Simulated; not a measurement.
# Ca2CdS3: from a guess to a relaxed structure

The task: take a trial cell of Ca2CdS3 to zero force and stress.

Program: an electronic-structure code. Level of theory: DFT PBE, scalar-relativistic, plane waves, PAW. These are calculated values, not measurements.

## (1) The system as given

The structure is hexagonal, space group P6/mmm (No. 191). Conventional cell: a = 6.567 Å, b = 6.567 Å, c = 3.790 Å, α = 90.00°, β = 90.00°, γ = 120.00°. Ca (site symmetry -6m2) is surrounded by 6 S at 2.68 Å. Cd (site symmetry 6/mmm) has 2 Cd at 3.79 Å and 12 S at 3.79 Å and 6 Ca at 3.79 Å as nearest neighbours. 

Coordinates:

```
Ca Cd S
1.0
     6.56718    0.00000    0.00000
    -3.28359    5.68734    0.00000
     0.00000    0.00000    3.79024
Ca Cd S
2 1 3
Direct
  0.33333 0.66667 0.50000
  0.66667 0.33333 0.50000
  0.00000 0.00000 0.50000
  0.50000 0.50000 0.00000
  0.50000 0.00000 0.00000
  0.00000 0.50000 0.00000
```

Recipe of the guess: species swapped into a database cell of LuB2Rh3 (P6/mmm, No. 191), with Cd on the Lu sites, Ca on the B sites and S on the Rh sites. Its size is a rough estimate.

## (2) The guess as it stands, on a coarse mesh

File input.yaml:

```yaml
crystal:
  lattice:
    - [6.56717825, 0.0, 0.0]
    - [-3.28358912, 5.68734319, 0.0]
    - [0.0, 0.0, 3.79023784]
  atoms:
    - { symbol: Ca, position: [0.33333333, 0.66666667, 0.5] }
    - { symbol: Ca, position: [0.66666667, 0.33333333, 0.5] }
    - { symbol: Cd, position: [0.0, 0.0, 0.5] }
    - { symbol: S, position: [0.5, 0.5, 0.0] }
    - { symbol: S, position: [0.5, 0.0, 0.0] }
    - { symbol: S, position: [0.0, 0.5, 0.0] }
basis:
  ecutwfc: 420
kpoints:
  mp_grid: { grid: [3, 3, 4] }
hamiltonian:
  xc: pbe
scf:
  occupations: { method: gaussian, width: 0.1 }
  lower_state_search: "off"
output:
  forces: true
  stress: true
  eigenvalues: true
```

On the command line:

```console
$ dft run input.yaml --threads 1 --pin off --max-ram 2048MiB --backend cpu --events-out ev --progress --plain --runs-dir out
```

The log of the run, cut to the lines that bear on the results:

```text
[...]
SCF converged after 8 iterations
Free energy (F): -14599.846501 eV
[...]
E sigma→0 (E₀):  -14599.826543 eV
Entropy (-TS):   -0.039915 eV (-6.653 meV/atom)
Fermi energy:    6.655387 eV
[...]
--- Forces (eV/Å), atoms counted from 1 ---
  atom   1  Ca     0.00000000     0.00000000    -0.00000000
  atom   2  Ca    -0.00000000    -0.00000000     0.00000000
  atom   3  Cd     0.00000000     0.00000000     0.00000000
  atom   4  S      0.00000000     0.00000000     0.00000000
  atom   5  S      0.00000000     0.00000000     0.00000000
  atom   6  S      0.00000000     0.00000000     0.00000000
[...]
--- Stress (GPa, compression-positive) ---
        4.593362       0.000000      -0.000000
        0.000000       4.593362      -0.000000
       -0.000000      -0.000000       7.571379
  P = ⅓ Tr σ = 5.5860 GPa (55.860 kbar)
--- Band table (eV; the first three rows and the last of 9) ---
[...]
```

Wall time 3.6 s (1 thread of Arm Neoverse V1, shared host); peak memory 0.37 GiB.

From the probe: pressure 5.6 GPa, largest force 0.00 eV/Å, gap on this mesh none (metal). A guess like this is first relaxed loosely on the coarse mesh.

## (3) A loose first relaxation

Edit input.yaml of step 2 so:

```diff
@@ -25 +25,6 @@
   eigenvalues: true
+relax:
+  adjacent_minimum: "off"
+  f_tol: 0.04
+  max_steps: 70
+  cell: { stress_tol: 0.4 }
```

On the command line:

```console
$ dft run input.yaml --threads 1 --pin off --max-ram 2048MiB --backend cpu --events-out ev --progress --plain --runs-dir out
```

The log of the run:

```text
Warning: RAYON_NUM_THREADS=1 ignored (pool sized by the plan → 1); use --threads N
Engine: dft, aarch64-unknown-linux-gnu
Pseudopotentials: kind: paw
Pseudopotential: Ca, paw, valence charge 10, recommended cutoff 420 eV (normal), Ca.paw
Pseudopotential: Cd, paw, valence charge 20, recommended cutoff 420 eV (normal), Cd.paw
Pseudopotential: S, paw, valence charge 6, recommended cutoff 420 eV (normal), S.paw
Functional definition: PBE
  parameter kappa = 0.804
  parameter beta = 0.06672455060314922
  exchange = pbe_x(kappa = kappa, mu = beta*pi^2/3)
  correlation = pbe_c(beta = beta)
Crystal: 6 atoms, lattice volume = 141.565 Å³
Basis set: ecut = 420 eV, 2761 PW (Γ), exchange–correlation on 90×90×54 points (8 copies of the dense FFT grid, shifted against one another)
Bands: 35, of which v1, the nominal top of the filled ones, is band 29 counted from 1 (28 counted from 0)
Symmetry: 24 space group operations
Space group: P6/mmm (ITA 191), of the structure as read, at distance tolerance 5.2e-5 Å
k-points: 9 of 36
Non-local potential: Ca, projectors of the file, l = 0: 3, l = 1: 2, l = 2: 2
Non-local potential: Cd, projectors of the file, l = 0: 3, l = 1: 2, l = 2: 2, l = 3: 1
Non-local potential: S, projectors of the file, l = 0: 2, l = 1: 2, l = 2: 2
PAW form: soft (Blöchl's): semilocal exchange-correlation on the pseudo side does not see the compensation charge
PAW one-centre angular grid: Ca, 110 points (default); XC on 64 Gauss nodes
PAW one-centre angular grid: Cd, 590 points (default); XC on 64 Gauss nodes
PAW one-centre angular grid: S, 110 points (default); XC on 64 Gauss nodes
Initial density: superposition of atomic densities (neutral atoms: chi_scale 0, normalization atom), corrected by the library's trained network
Initial wavefunctions: pseudopotential atomic-orbital guess
Functional: x = pbe(κ = 0.804, μ = 0.2195149727645171), c = pbe(β = 0.06672455060314922)
SCF iter   1: F=—  HF=-14599.933938 eV  |F-HF|=—  |Δ(HF+E_count)|=         —  Δρ=8.49e-3  dr2=4.21e-1  ethr=1.77e-3  ⟨swp⟩=9.3  Hψ=1511  notcnv=0  defer=2
preconditioner: auto → Kerker (q_TF=auto, 2.351 Å⁻¹)  [metal: Δε(μ)=0.095 eV  Ē_g=12.739 eV  σ=0.100 eV  W_gap=0.42  n_scr=32 (ndim 8)  ℏωp=21.2 eV  f_vac=0.000  D(μ)=4.09/eV (n_scr^D=32)]
SCF iter   2: F=—  HF=-14599.870673 eV  |F-HF|=—  |Δ(HF+E_count)|=   6.33e-2  Δρ=4.15e-3  dr2=1.19e-1  ethr=7.26e-4  ⟨swp⟩=1.0  Hψ=387  notcnv=0  defer=3
preconditioner: auto → Resta (q_TF=auto, 2.351 Å⁻¹)  ε∞=3.8  [insulator: Δε(μ)=0.137 eV  Ē_g=12.704 eV  σ=0.100 eV  W_gap=0.64  n_scr=32 (ndim 8)  ℏωp=21.2 eV  f_vac=0.000  D(μ)=5.34/eV (n_scr^D=44)  ε∞_Penn≈3.8]
SCF iter   3: F=—  HF=-14599.846285 eV  |F-HF|=—  |Δ(HF+E_count)|=   2.44e-2  Δρ=1.16e-3  dr2=2.12e-3  ethr=2.06e-4  ⟨swp⟩=2.0  Hψ=357  notcnv=0  defer=3
SCF iter   4: F=—  HF=-14599.846402 eV  |F-HF|=—  |Δ(HF+E_count)|=   1.17e-4  Δρ=4.83e-4  dr2=3.19e-4  ethr=3.65e-6  ⟨swp⟩=2.0  Hψ=539  notcnv=0  defer=7
SCF iter   5: F=—  HF=-14599.846374 eV  |F-HF|=—  |Δ(HF+E_count)|=   2.80e-5  Δρ=1.47e-4  dr2=3.01e-5  ethr=5.50e-7  ⟨swp⟩=2.0  Hψ=494  notcnv=0  defer=8
SCF iter   6: F=—  HF=-14599.846500 eV  |F-HF|=—  |Δ(HF+E_count)|=   1.27e-4  Δρ=4.84e-5  dr2=5.64e-6  ethr=5.19e-8  ⟨swp⟩=2.0  Hψ=562  notcnv=0  defer=8
SCF iter   7: F=—  HF=-14599.846501 eV  |F-HF|=—  |Δ(HF+E_count)|=   6.45e-7  Δρ=1.05e-5  dr2=1.68e-7  ethr=9.73e-9  ⟨swp⟩=2.0  Hψ=415  notcnv=0  defer=8
SCF iter   8: F=-14599.846501 eV  HF=-14599.846501 eV  |F-HF|=3.22e-9  |Δ(HF+E_count)|=   1.87e-7  Δρ=1.86e-6  dr2=6.58e-9  ethr=1.72e-10  ⟨swp⟩=10.2  Hψ=1333  notcnv=0
SCF 1 converged in 8 iterations: F = -14599.846501 eV  dr2 = 6.58e-9
relax step   1: F+E_penalty+E_count = -14599.84650103 eV  Δ(F+E_penalty+E_count) = +0.000e0 eV  max|allowed force component| = 5.975e-18 eV/Å  Δτ_max = 0.0000 Å  P = +5.586 GPa  Ω = 141.565 Å³  (8 SCF iters, dr2 threshold 1.00e-7 eV, accepted)
Crystal: 6 atoms, lattice volume = 155.947 Å³
Basis set: ecut = 420 eV, 3037 PW (Γ), exchange–correlation on 90×90×54 points (8 copies of the dense FFT grid, shifted against one another)
Initial density: handed on by an earlier stage of this run
Initial wavefunctions: those handed on with the density
iter 1 solved again at ethr=7.80e-4 eV; its pass at ethr=3.10e-3 eV (dr2=4.53e-1 eV) is discarded
SCF iter   1: F=—  HF=-14600.226319 eV  |F-HF|=—  |Δ(HF+E_count)|=         —  Δρ=8.76e-3  dr2=4.55e-1  ethr=7.80e-4  ⟨swp⟩=1.2  Hψ=1660  notcnv=0
preconditioner: auto → Kerker (q_TF=auto, 2.314 Å⁻¹)  [metal: Δε(μ)=0.038 eV  Ē_g=12.554 eV  σ=0.100 eV  W_gap=0.21  n_scr=32 (ndim 8)  ℏωp=20.2 eV  f_vac=0.000  D(μ)=3.60/eV (n_scr^D=26)]
SCF iter   2: F=—  HF=-14600.156909 eV  |F-HF|=—  |Δ(HF+E_count)|=   6.94e-2  Δρ=4.48e-3  dr2=1.72e-1  ethr=7.80e-4  ⟨swp⟩=2.1  Hψ=360  notcnv=0
SCF iter   3: F=—  HF=-14600.113143 eV  |F-HF|=—  |Δ(HF+E_count)|=   4.38e-2  Δρ=1.89e-3  dr2=1.24e-2  ethr=2.96e-4  ⟨swp⟩=2.6  Hψ=427  notcnv=0  defer=9
SCF iter   4: F=—  HF=-14600.111140 eV  |F-HF|=—  |Δ(HF+E_count)|=   2.00e-3  Δρ=6.58e-4  dr2=1.40e-3  ethr=2.14e-5  ⟨swp⟩=2.0  Hψ=388  notcnv=0  defer=9
SCF iter   5: F=—  HF=-14600.111167 eV  |F-HF|=—  |Δ(HF+E_count)|=   2.71e-5  Δρ=3.58e-4  dr2=2.47e-4  ethr=2.42e-6  ⟨swp⟩=2.2  Hψ=526  notcnv=0  defer=9
SCF iter   6: F=—  HF=-14600.111390 eV  |F-HF|=—  |Δ(HF+E_count)|=   2.23e-4  Δρ=1.17e-4  dr2=4.96e-5  ethr=4.25e-7  ⟨swp⟩=2.0  Hψ=554  notcnv=0  defer=9
SCF iter   7: F=—  HF=-14600.111396 eV  |F-HF|=—  |Δ(HF+E_count)|=   5.27e-6  Δρ=3.40e-5  dr2=4.47e-6  ethr=8.56e-8  ⟨swp⟩=2.0  Hψ=410  notcnv=0  defer=9
SCF iter   8: F=—  HF=-14600.111397 eV  |F-HF|=—  |Δ(HF+E_count)|=   1.09e-6  Δρ=1.47e-5  dr2=7.40e-7  ethr=7.70e-9  ⟨swp⟩=2.4  Hψ=452  notcnv=0  defer=9
SCF iter   9: F=-14600.111397 eV  HF=-14600.111397 eV  |F-HF|=9.36e-9  |Δ(HF+E_count)|=   2.08e-7  Δρ=3.63e-6  dr2=2.96e-8  ethr=1.03e-9  ⟨swp⟩=9.9  Hψ=1222  notcnv=0
SCF 2 converged in 9 iterations: F = -14600.111397 eV  dr2 = 2.96e-8
relax step   2: F+E_penalty+E_count = -14600.11139701 eV  Δ(F+E_penalty+E_count) = -2.649e-1 eV  max|allowed force component| = 4.530e-18 eV/Å  Δτ_max = 0.0000 Å  P = +0.478 GPa  Ω = 155.947 Å³  energy of the carried Pulay correction = -1.243e-3 eV  (9 SCF iters, dr2 threshold 6.00e-7 eV, accepted)
Crystal: 6 atoms, lattice volume = 158.468 Å³
Basis set: ecut = 420 eV, 3121 PW (Γ), exchange–correlation on 90×90×54 points (8 copies of the dense FFT grid, shifted against one another)
iter 1 solved again at ethr=1.08e-5 eV; its pass at ethr=3.10e-3 eV (dr2=6.28e-3 eV) is discarded
SCF iter   1: F=—  HF=-14600.124439 eV  |F-HF|=—  |Δ(HF+E_count)|=         —  Δρ=1.45e-3  dr2=6.40e-3  ethr=1.08e-5  ⟨swp⟩=1.4  Hψ=1611  notcnv=0
preconditioner: auto → Kerker (q_TF=auto, 2.307 Å⁻¹)  [metal: Δε(μ)=0.070 eV  Ē_g=8.531 eV  σ=0.100 eV  W_gap=0.36  n_scr=32 (ndim 8)  ℏωp=17.2 eV  f_vac=0.000  D(μ)=9.27/eV (n_scr^D=100)]
SCF iter   2: F=—  HF=-14600.123703 eV  |F-HF|=—  |Δ(HF+E_count)|=   7.36e-4  Δρ=7.47e-4  dr2=1.91e-3  ethr=1.08e-5  ⟨swp⟩=1.0  Hψ=315  notcnv=0
SCF iter   3: F=—  HF=-14600.123385 eV  |F-HF|=—  |Δ(HF+E_count)|=   3.18e-4  Δρ=1.45e-4  dr2=6.09e-5  ethr=3.29e-6  ⟨swp⟩=2.1  Hψ=387  notcnv=0
SCF iter   4: F=—  HF=-14600.123525 eV  |F-HF|=—  |Δ(HF+E_count)|=   1.40e-4  Δρ=3.74e-5  dr2=4.00e-6  ethr=1.05e-7  ⟨swp⟩=2.8  Hψ=527  notcnv=0
SCF iter   5: F=—  HF=-14600.123525 eV  |F-HF|=—  |Δ(HF+E_count)|=   7.13e-7  Δρ=1.45e-5  dr2=8.49e-7  ethr=6.89e-9  ⟨swp⟩=2.2  Hψ=414  notcnv=0
SCF iter   6: F=-14600.123525 eV  HF=-14600.123526 eV  |F-HF|=3.93e-8  |Δ(HF+E_count)|=   2.16e-7  Δρ=8.50e-6  dr2=1.59e-7  ethr=1.03e-9  ⟨swp⟩=6.0  Hψ=1123  notcnv=0
SCF 3 converged in 6 iterations: F = -14600.123525 eV  dr2 = 1.59e-7
relax step   3: F+E_penalty+E_count = -14600.12352547 eV  Δ(F+E_penalty+E_count) = -1.213e-2 eV  max|allowed force component| = 5.975e-18 eV/Å  Δτ_max = 0.0000 Å  P = +0.138 GPa  Ω = 158.468 Å³  energy of the carried Pulay correction = -1.465e-3 eV  (6 SCF iters, dr2 threshold 6.00e-7 eV, accepted)
Basis set: ecut = 420 eV, 3121 PW (Γ), exchange–correlation on 96×96×54 points (8 copies of the dense FFT grid, shifted against one another)
Initial wavefunctions: pseudopotential atomic-orbital guess (no wavefunctions were taken with the density)
iter 1 solved again at ethr=7.81e-7 eV; its pass at ethr=3.10e-3 eV (dr2=4.53e-4 eV) is discarded
SCF iter   1: F=—  HF=-14600.124748 eV  |F-HF|=—  |Δ(HF+E_count)|=         —  Δρ=1.27e-4  dr2=4.52e-6  ethr=7.81e-7  ⟨swp⟩=2.7  Hψ=2173  notcnv=0
preconditioner: auto → Kerker (q_TF=auto, 2.307 Å⁻¹)  [metal: Δε(μ)=0.089 eV  Ē_g=8.520 eV  σ=0.100 eV  W_gap=0.44  n_scr=32 (ndim 8)  ℏωp=17.2 eV  f_vac=0.000  D(μ)=8.75/eV (n_scr^D=68)]
SCF iter   2: F=—  HF=-14600.124816 eV  |F-HF|=—  |Δ(HF+E_count)|=   6.82e-5  Δρ=6.07e-5  dr2=1.03e-6  ethr=7.78e-9  ⟨swp⟩=2.0  Hψ=561  notcnv=0
SCF iter   3: F=—  HF=-14600.124819 eV  |F-HF|=—  |Δ(HF+E_count)|=   2.12e-6  Δρ=1.61e-5  dr2=1.07e-7  ethr=1.78e-9  ⟨swp⟩=2.0  Hψ=406  notcnv=0
SCF iter   4: F=—  HF=-14600.124819 eV  |F-HF|=—  |Δ(HF+E_count)|=   1.39e-7  Δρ=1.94e-6  dr2=1.38e-8  ethr=1.84e-10  ⟨swp⟩=2.1  Hψ=444  notcnv=0
iter 5 did not close the SCF: its close was put off for the readings that it lacked (scf_convergence_deferred on its scf_iter line)
SCF iter   5: F=-14600.124819 eV  HF=-14600.124819 eV  |F-HF|=8.37e-11  |Δ(HF+E_count)|=   2.66e-9  Δρ=7.44e-7  dr2=2.69e-9  ethr=2.38e-11  ⟨swp⟩=2.1  Hψ=359  notcnv=0
SCF iter   6: F=-14600.124819 eV  HF=-14600.124819 eV  |F-HF|=1.93e-10  |Δ(HF+E_count)|=  5.38e-10  Δρ=2.38e-7  dr2=3.04e-10  ethr=4.64e-12  ⟨swp⟩=4.9  Hψ=1230  notcnv=0
SCF 4 converged in 6 iterations: F = -14600.124819 eV  dr2 = 3.04e-10
relax step   4: F+E_penalty+E_count = -14600.12481875 eV  Δ(F+E_penalty+E_count) = -1.293e-3 eV  max|allowed force component| = 3.180e-18 eV/Å  Δτ_max = 0.0000 Å  P = +0.136 GPa  Ω = 158.468 Å³  stress off target by 2.99e-1 GPa  SCF on the basis re-selected at this cell (its energy is not comparable with the rows above)  (6 SCF iters)
basis re-selected at this cell: Δ(F+E_penalty+E_count) = -1.293e-3 eV, ΔP = -0.002 GPa vs the last step (what re-selecting the basis moved, of the pressure what is left beyond the Pulay correction that the steps carried, after the strain that the cell walked since its last selection, with what the two solves' SCF thresholds leave and, on support functions, any second-order correction that the steps lacked; it is no measure of the basis error at this ecutwfc). The dense FFT grid was sized anew with the basis: this SCF ran on 48×48×27 points, the steps before it on 45×45×27, so part of this shift can come from that change (see relax.cell in the input reference). This SCF's stress stands 2.99e-1 GPa from its target on what of the cell is left free (relax.cell.stress_tol is 4.00e-1 GPa) and its largest allowed force component is 3.18e-18 eV/Å (relax.f_tol is 4.00e-2 eV/Å): within both
SCF converged after 6 iterations
Free energy (F): -14600.124819 eV
Harris-Foulkes:  -14600.124819 eV  (|F-HF|=1.93e-10)
Internal energy: -14600.081074 eV  (E = F + TS)
E sigma→0 (E₀):  -14600.102947 eV
Entropy (-TS):   -0.043744 eV (-7.291 meV/atom)
Fermi energy:    5.413678 eV
--- Per-component energies (eV) ---
  E_band       = -841.354264
  E_kinetic    = 1381.493965
  E_local      = -5949.124897  (includes V_loc(G=0)·N_el)
  E_nonlocal   = 245.220706
  E_hartree    = 2495.736905
  E_xc         = -741.840881
  E_vxc        = -825.098863  (∫ρ·V_xc dr)
  E_paw        = -7601.180362  (= ΣΔE_a)
  E_vpaw       = -685.318501  (= ΣTr[D̂ρ^β])
  E_aug_tail   = 0.000006  (compensation charges beyond the density's cutoff)
  E_ewald      = -4430.386516
  E_smearing   = -0.043744  (= −TS)
  E_closure    = -0.000000  (closes the sum)
  Σ components = -14600.124819   (vs F -14600.124819, Δ=0.00e0)
--- Forces (eV/Å), atoms counted from 1 ---
  atom   1  Ca    -0.00000000     0.00000000     0.00000000
  atom   2  Ca    -0.00000000    -0.00000000    -0.00000000
  atom   3  Cd     0.00000000     0.00000000     0.00000000
  atom   4  S      0.00000000     0.00000000     0.00000000
  atom   5  S      0.00000000     0.00000000    -0.00000000
  atom   6  S      0.00000000    -0.00000000     0.00000000
  max |Σ_I F_I| component: 1.16e-18 eV/Å
--- Stress (GPa, compression-positive) ---
        0.299315      -0.000000       0.000000
       -0.000000       0.299315       0.000000
        0.000000       0.000000      -0.190629
  P = ⅓ Tr σ = 0.1360 GPa (1.360 kbar)
--- Band table (eV; the first three rows and the last of 9) ---
  k-point 0: bands = ["-96.1094", "-57.1759", "-57.1759", "-57.1600", "-34.0156", "-34.0072", "-15.1602", "-15.1602", "-15.0735", "-15.0735", "-14.9921", "-14.9690", "-6.5686", "-5.5090", "-5.5090", "-2.0378", "-1.9835", "-1.9835", "-1.9189", "-1.9189", "1.4038", "2.8105", "2.8105", "3.5152", "4.0874", "4.0874", "4.2845", "5.4722", "5.4722", "5.4836", "8.3808", "9.8719", "9.8719", "9.9976", "9.9976"]
  k-point 1: bands = ["-96.1094", "-57.1758", "-57.1758", "-57.1602", "-34.0127", "-34.0046", "-15.1433", "-15.1433", "-15.0685", "-15.0666", "-15.0666", "-15.0225", "-6.2983", "-5.5215", "-5.5215", "-1.9856", "-1.9856", "-1.9670", "-1.9540", "-1.9540", "1.8639", "2.6279", "2.9399", "2.9399", "3.6232", "3.6232", "4.6021", "5.3314", "5.3314", "5.5925", "8.8218", "8.8218", "9.4851", "10.0720", "10.6315"]
  k-point 2: bands = ["-96.1094", "-57.1758", "-57.1758", "-57.1605", "-34.0098", "-34.0020", "-15.1426", "-15.1263", "-15.1263", "-15.0751", "-15.0597", "-15.0597", "-6.0048", "-5.5347", "-5.5347", "-1.9881", "-1.9881", "-1.9879", "-1.9879", "-1.8989", "1.7777", "2.3967", "3.0298", "3.0298", "3.2497", "3.2497", "5.4300", "5.4300", "5.6615", "5.7085", "7.7417", "7.8049", "7.8049", "10.9082", "10.9308"]
  k-point 8: bands = ["-96.1094", "-57.1758", "-57.1758", "-57.1605", "-34.0059", "-34.0059", "-15.1322", "-15.1089", "-15.1089", "-15.0932", "-15.0932", "-15.0539", "-5.7868", "-5.7868", "-5.5488", "-1.9879", "-1.9879", "-1.9719", "-1.9719", "-1.8934", "2.5360", "2.5360", "3.1105", "3.1288", "3.1288", "3.4921", "4.3356", "4.8106", "4.8447", "4.8447", "8.8767", "8.9488", "8.9488", "10.6062", "10.9995"]
--- Relaxed structure (3 steps of the walk, 3 accepted, 1 SCFs on fresh bases) ---
  F+E_penalty+E_count = -14600.12481875 eV   max|allowed force component| = 3.180e-18 eV/Å   (the final SCF, on the basis selected at the relaxed cell)
  cell:  # Å, volume = 158.4675 Å³
    - [6.808014817588614, -2.9926165849260566e-9, -9.511860050259111e-18]
    - [-3.4040074062026244, 5.895913782868929, 4.755930021508567e-18]
    - [-5.4897568692126205e-18, -2.7078760840318477e-33, 3.947923350185352]
  atoms:
    - { symbol: Ca, position: [0.33333333333333337, 0.6666666666666666, 0.5] }
    - { symbol: Ca, position: [0.6666666666666667, 0.3333333333333333, 0.5] }
    - { symbol: Cd, position: [2.407412430484045e-34, 1.5508984355499858e-34, 0.5] }
    - { symbol: S, position: [0.5, 0.5, -1.925929944387236e-34] }
    - { symbol: S, position: [0.5, -4.930600373204006e-46, 0.0] }
    - { symbol: S, position: [2.7755575615628914e-17, 0.5, 9.62964972193618e-35] }
```

It took 15 s on 1 thread of Arm Neoverse V1, shared host; peak memory 0.4 GiB.

The steps of the relaxation:

| step | E - E(step 1) (eV/cell) | largest force component (eV/Å) | pressure (GPa) | volume (Å³) |
| --- | --- | --- | --- | --- |
| 1 | 0.0000 | 0.0000 | 5.59 | 141.56 |
| 2 | -0.2649 | 0.0000 | 0.48 | 155.95 |
| 3 | -0.2770 | 0.0000 | 0.14 | 158.47 |
| 4 | -0.2783 | 0.0000 | 0.14 | 158.47 |

Step 1 is the start. Step 4 repeats the geometry before it on a plane-wave basis chosen anew for that cell, so its energy need not be comparable with the rows above.

|  | before | after | change |
| --- | --- | --- | --- |
| a (Å) | 6.567 | 6.808 | +3.7 % |
| b (Å) | 6.567 | 6.808 | +3.7 % |
| c (Å) | 3.790 | 3.948 | +4.2 % |
| volume (Å³/atom) | 23.59 | 26.41 | +11.9 % |
| shortest distance (Å) | 2.681 | 2.785 | +3.9 % |
| space group (0.01 Å) | P6/mmm | P6/mmm | same |

The run keeps the 24 symmetry operations of the start, so it could not have lowered the symmetry.

(Part 1 of 2 ends here.)
